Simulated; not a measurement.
# LiPt2: from the listed structure to its properties, part 3 of 3

This session takes LiPt2 and sets out to relax cell and atoms, compute bands, density of states and charges and compare with the cell as listed.

DFT r2SCAN, scalar-relativistic, plane waves, PAW. Earlier steps stand in the parts before.

### 6 The cell as listed, for comparison

Contents of input.yaml:

```yaml
crystal:
  lattice:
    - [0.0, 3.8, 3.8]
    - [3.8, 0.0, 3.8]
    - [3.8, 3.8, 0.0]
  atoms:
    - { symbol: Li, position: [0.5, 0.5, 0.5] }
    - { symbol: Li, position: [0.75, 0.75, 0.75] }
    - { symbol: Pt, position: [0.125, 0.125, 0.125] }
    - { symbol: Pt, position: [0.625, 0.125, 0.125] }
    - { symbol: Pt, position: [0.125, 0.125, 0.625] }
    - { symbol: Pt, position: [0.125, 0.625, 0.125] }
basis:
  ecutwfc: 500
kpoints:
  mp_grid: { grid: [8, 8, 8] }
hamiltonian:
  xc: r2scan
scf:
  occupations: { method: gaussian, width: 0.1 }
output:
  forces: true
  stress: true
  eigenvalues: true
  populations: true
  write_density: true
  write_potential: true
  elf: true
  volumetric_format: npy
```

Started as:

```
$ dft run input.yaml --threads 1 --pin off --max-ram 2560MiB --backend cpu --events-out ev --progress --plain --runs-dir out
```

Output, cut to the lines that bear on the results:

```text
Warning: RAYON_NUM_THREADS=1 ignored (pool sized by the plan → 1); use --threads N
[...]
Pseudopotentials: kind: paw
Pseudopotential: Li, paw, valence charge 3, recommended cutoff 500 eV (meta_gga), Li.paw
Pseudopotential: Pt, paw, valence charge 18, recommended cutoff 500 eV (meta_gga), Pt.paw
Functional definition: r2SCAN
[...]
Crystal: 6 atoms, lattice volume = 109.744 Å³
[...]
--- Stress (GPa, compression-positive) ---
      -10.502369       0.000000      -0.000000
        0.000000     -10.502369       0.000000
       -0.000000       0.000000     -10.502369
  P = ⅓ Tr σ = -10.5024 GPa (-105.024 kbar)
--- Band table (eV; the first three rows and the last of 29) ---
[...]
--- Löwdin populations: 6 sites ---
  site symbol       q [e]
     0     Li      2.4636
     1     Li      2.4636
     2     Pt     18.1347
     3     Pt     18.1347
     4     Pt     18.1347
     5     Pt     18.1347
  spilling = 0.006844 (of n_electrons = 78.000000)
```

Run time: 25 s. Hardware: 1 thread of Arm Neoverse V2, shared host; peak memory 0.69 GiB.

Per atom:

```
atom  Löwdin electrons
 Li1              2.46
 Li2              2.46
 Pt3             18.13
 Pt4             18.13
 Pt5             18.13
 Pt6             18.13
```

The Löwdin counts miss 0.53 of the 78 electrons, which the atomic orbitals do not span, so they are no charges.

The maps below are laid out on this run's own conventional cell (a, b, c = 7.600, 7.600, 7.600 Å).

Density in a lattice plane of the grid's cell (edges 7.60 and 7.60 Å, at 0.125 of the third edge), which holds Pt.

Ten even steps from '0' (0.03 e/Å³) to '9' (10.81 e/Å³):
```
000000000000000000013531
000000000000000000038983
000000000000000000038983
000000000000000000013531
000000000000000100000100
000000000000013531000000
000000000000038983000000
000000000000038983000000
000000000000013531000000
000000000000000000000000
000000013531000000000000
000000038983000000000000
000000038983000000000000
000000013531000000000000
000100000100000000000000
013531000000000000000000
038983000000000000000000
038983000000000000000000
013531000000000000000000
000000000000000000000000
```
Columns run along the first of these edges and rows up along the second, over one cell in 24 and 20 even steps from the bottom left corner. Atoms in the plane (fractional): Pt at (0.12, 0.12), Pt at (0.62, 0.62), Pt at (0.37, 0.37), Pt at (0.87, 0.87).

ELF in the same plane.

Ten even steps from '0' (0.02) to '9' (0.68):
```
343344321000001234578985
433332210000112234589998
543221100001223333489998
543210000012344334458987
432100000123455543434555
321000001234578985443344
210000112234589998433332
100001223333489998543221
000012344334358987543210
000123445543434554432100
001234578985343344321000
112234589998433332210000
223333489998543221100001
344334458987543210000012
455543434555432100000123
578985443344321000001234
589998433332210000112234
489998543221100001223333
358987543210000012344334
434554432100000123445543
```
Columns run along the first of these edges and rows up along the second, over one cell in 24 and 20 even steps from the bottom left corner. Atoms in the plane (fractional): Pt at (0.12, 0.12), Pt at (0.62, 0.62), Pt at (0.37, 0.37), Pt at (0.87, 0.87).

Both are smooth fields of the valence electrons: close to the nuclei they are not physical.

### 7 Results

This closing draws on all 3 parts. Changes of volume or cell count from the first structure of part 1.

| quantity | value |
| --- | --- |
| relaxed cell (conventional) | a = 7.380 Å, b = 7.380 Å, c = 7.380 Å, α = 90.00°, β = 90.00°, γ = 90.00° |
| space group (0.01 Å) | Fd-3m (No. 227) |
| volume | 16.75 Å³/atom |
| formation energy (elements from runs with the same settings, not shown) | -0.46 eV/atom |
| gap | none (metal) |
| states at the Fermi level | 2.06 per eV per cell |
| Bader charges | Li +0.90, Pt -0.45 e |
| listed cell | 55.6 meV/atom above the relaxed cell, -10.5 GPa, gap none (metal) |

What this shows: Relaxation lowered the volume by 8.4 %. A change this large, from a start under high stress, points beyond the functional: the entry may be disordered, lack atoms or hold sites in another order than in this ordered cell, or the electronic state differs. It comes out metallic. Of the projected weight within 0.25 eV of the Fermi level, the largest part is Pt 5d (89 %). Bader charges go up to 0.9 e. Held at the listed cell, the crystal is under -10.5 GPa and lies 55.6 meV/atom higher. Spin-orbit coupling is left out, which matters for the bands of Pt.
